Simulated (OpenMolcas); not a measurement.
# Ag³⁺ among point charges: CASSCF and CASPT2 levels and susceptibility, part 2 of 2

How does a field of 5 point charges split the states of Ag³⁺, and what χT follows?

OpenMolcas 26.06; ANO-RCC-VDZP, DKH2, active space 8 electrons in 5 orbitals (4d), orbitals: per spin and parity. Surroundings: 5 point charges of -1 e arranged as a trigonal bipyramid (D3h), 2.08 Å from the ion, with the axial distance 2.371 Å.

**6. CASPT2: IPEA 0.25, imaginary shift 0.1 (closed shells correlated: 4s 4p)**

a.inp

```
>>> COPY JOB001 $Project.JobIph
&CASPT2
Multistate=10 1 2 3 4 5 6 7 8 9 10
NoMult
Frozen=14
IPEA=0.25
Imaginary=0.1
MaxIter=60
WThr=0.0 0.3 0.05
PrWF=0.5
NoMix
>>> COPY JOB002 $Project.JobIph
&CASPT2
Multistate=15 1 2 3 4 5 6 7 8 9 10 11 12 13 14 15
NoMult
Frozen=14
IPEA=0.25
Imaginary=0.1
MaxIter=60
WThr=0.0 0.3 0.05
PrWF=0.5
NoMix
```

Log:

```text
Orbital specifications:
      -----------------------

      Symmetry species                           1
                                                 a
      Frozen orbitals                           14
      Inactive orbitals                          4
      Active orbitals                            5
      Secondary orbitals                        20
      Deleted orbitals                           0
      Number of basis functions                 43
Type of calculation                        SS-CASPT2
      Fock operator                              state-specific
      IPEA shift                                 0.25
      Real shift                                 0.00
      Imaginary shift                            0.10
      The input orbitals will be transformed to quasi-canonical
Reference energy:       -5313.2938379434
      E2 (Non-variational):      -0.2856399999
      Shift correction:          -0.0000961444
      E2 (Variational):          -0.2857361443
      Total energy:           -5313.5795740876
      Residual norm:              0.0000002415
      Reference weight:           0.95180
      Contributions to the CASPT2 correlation energy
      Active & Virtual Only:         -0.1364212322
      One Inactive Excited:          -0.1117310303
      Two Inactive Excited:          -0.0374877373
Reference energy:       -5313.2938379418
      E2 (Non-variational):      -0.2860042313
      Shift correction:          -0.0000965250
      E2 (Variational):          -0.2861007563
      Total energy:           -5313.5799386981
      Residual norm:              0.0000002444
      Reference weight:           0.95168
      Contributions to the CASPT2 correlation energy
      Active & Virtual Only:         -0.1364696100
      One Inactive Excited:          -0.1120224816
      Two Inactive Excited:          -0.0375121396
::    CASPT2 Root  1     Total energy:  -5313.57957409
::    CASPT2 Root  2     Total energy:  -5313.57993870
::    CASPT2 Root  3     Total energy:  -5313.57447853
::    CASPT2 Root  4     Total energy:  -5313.57447856
::    CASPT2 Root  5     Total energy:  -5313.57346579
::    CASPT2 Root  6     Total energy:  -5313.57345960
::    CASPT2 Root  7     Total energy:  -5313.56943060
::    CASPT2 Root  8     Total energy:  -5313.51348965
::    CASPT2 Root  9     Total energy:  -5313.51211353
::    CASPT2 Root 10     Total energy:  -5313.51211364
Orbital specifications:
      -----------------------

      Symmetry species                           1
                                                 a
      Frozen orbitals                           14
      Inactive orbitals                          4
      Active orbitals                            5
      Secondary orbitals                        20
      Deleted orbitals                           0
      Number of basis functions                 43
Type of calculation                        SS-CASPT2
      Fock operator                              state-specific
      IPEA shift                                 0.25
      Real shift                                 0.00
      Imaginary shift                            0.10
      The input orbitals will be transformed to quasi-canonical
Reference energy:       -5313.2310944290
      E2 (Non-variational):      -0.2978112452
      Shift correction:          -0.0001085642
      E2 (Variational):          -0.2979198094
      Total energy:           -5313.5290142384
      Residual norm:              0.0000002170
      Reference weight:           0.94863
      Contributions to the CASPT2 correlation energy
      Active & Virtual Only:         -0.1415157269
      One Inactive Excited:          -0.1128228701
      Two Inactive Excited:          -0.0434726482
Reference energy:       -5313.2286724847
      E2 (Non-variational):      -0.2974287907
      Shift correction:          -0.0001086683
      E2 (Variational):          -0.2975374590
      Total energy:           -5313.5262099437
      Residual norm:              0.0000002409
      Reference weight:           0.94873
      Contributions to the CASPT2 correlation energy
      Active & Virtual Only:         -0.1413543731
      One Inactive Excited:          -0.1127126239
      Two Inactive Excited:          -0.0433617938
::    CASPT2 Root  1     Total energy:  -5313.52901424
::    CASPT2 Root  2     Total energy:  -5313.52620994
::    CASPT2 Root  3     Total energy:  -5313.52619575
::    CASPT2 Root  4     Total energy:  -5313.52380371
::    CASPT2 Root  5     Total energy:  -5313.52380370
::    CASPT2 Root  6     Total energy:  -5313.49111232
::    CASPT2 Root  7     Total energy:  -5313.49113351
::    CASPT2 Root  8     Total energy:  -5313.48955088
::    CASPT2 Root  9     Total energy:  -5313.48769518
::    CASPT2 Root 10     Total energy:  -5313.48769542
::    CASPT2 Root 11     Total energy:  -5313.48732459
::    CASPT2 Root 12     Total energy:  -5313.48730155
::    CASPT2 Root 13     Total energy:  -5313.48570134
::    CASPT2 Root 14     Total energy:  -5313.48590846
::    CASPT2 Root 15     Total energy:  -5313.37230508
```

This run: 4.9 s of run time, 1 thread, shared host.

SS-CASPT2: lowest energy less the reference's lowest, -0.2859 hartree; reference weights 0.945 to 0.952.

Spin-free states, with their symmetry labels:

```
state  degeneracy  E (cm-1)  free-ion L (%)
   3E           2         0         F (100)
   3E           2      1158         F (100)
  3A1           1      1381         F (100)
  3A2           1      1382         F (100)
  3A2           1      2266          F (99)
  1A1           1     11137          D (99)
   1E           2     11754          D (97)
   1E           2     12280         D (100)
  3A2           1     14544          P (99)
   3E           2     14846         P (100)
   1E           2     19453         G (100)
  1A1           1     19798          G (98)
   1E           2     20205         G (100)
  1A1           1     20286         G (100)
  1A2           1     20291         G (100)
   1E           2     20620          G (97)
  1A1           1     45530         S (100)
```

With spin-orbit coupling:

```
E (cm-1)  Degeneracy  Label  2S+1               g
       0           1     A2     3                
       0           1     A1     3                
     330           2      E     3  0.00 0.00 4.77
    1040           2      E     3  0.00 0.00 2.04
    1100           2      E     3  0.00 0.00 9.98
    1470           1     A1     3                
    4770           2      E     3  0.00 0.00 4.90
    4950           2      E     3  0.00 0.00 1.39
    5090           1     A2     3                
    5090           1     A1     3                
    5140           1     A2     3                
    6790           2      E     3  0.00 0.00 2.58
    6950           1     A1     3                
    6970           2      E     3  0.00 0.00 2.65
   13660           2      E     3  0.00 0.00 2.44
   13720           2      E     3  0.00 0.00 4.61
   13730           1     A1     3                
   18610           1     A1     3                
   18660           2      E     3  0.00 0.00 3.10
   18820           1     A2     3                
   18960           1     A1     3                
   19090           2      E     3  0.00 0.00 5.11
   19420           2      E     3  0.00 0.00 2.37
   22610           2      E     1  0.00 0.00 8.01
```

Powder χT (cm³ K/mol): 1.85 at 2 K, 1.88 at 5 K, 1.91 at 10 K, 1.98 at 20 K, 2.18 at 50 K, 2.51 at 100 K, 2.76 at 150 K, 2.95 at 200 K, 3.09 at 250 K, 3.20 at 300 K.

**7. The methods side by side**

A. CASSCF
B. SS-CASPT2, IPEA 0.25, imaginary shift 0.1 (closed shells correlated: 4s 4p)

```
method  ground state  first state of that spin (cm-1)  first gap with spin-orbit (cm-1)  χT at 300 K
     A            3E                          3E 1542                               0.2         3.04
     B            3E                          3E 1158                               0.2         3.20
```

**8. Outcome**

What follows sums up all 2 parts.

| quantity | value |
| --- | --- |
| method | SS-CASPT2, IPEA 0.25, imaginary shift 0.1 (closed shells correlated: 4s 4p) |
| spin-free ground state | 3E, 2-fold in its orbital part |
| first state of the same spin within the active space | 3E at 1160 cm⁻¹ |
| lowest level | 1-fold A2 |
| next level | 0.2 cm⁻¹ |
| χT at 300 K | 3.20 cm³ K/mol |
| effective moment at 300 K | 5.06 μB |

Cost by method:

```
                                              method  time of its own steps  time with the reference
                                           A. CASSCF                   11 s                     11 s
B. SS-CASPT2, IPEA 0.25, imaginary shift 0.1, +4s 4p                  4.9 s                     16 s
```

Times are of one thread on a shared host.

What this shows: The spin-free ground state (3E) comes to 100 % from free-ion F terms and keeps the highest spin of the shell. χT at 300 K is 3.20, against 1.00 cm³ K/mol for the spin alone, so orbital moment adds to it. CASPT2 does not keep the components of a term degenerate, and the means are used. The field of point charges can differ much from that of real complexes. Point charges carry no covalency, so the field is a model and not that of real ligands.

Timing: of two timed runs behind this, the shorter took 4.9 s of wall time and the longer 11 s, on one thread (processor not recorded). Launch command: `OMP_NUM_THREADS=1 MOLCAS_MEM=1689 MOLCAS_PROJECT=a pymolcas a.inp > a.log`.
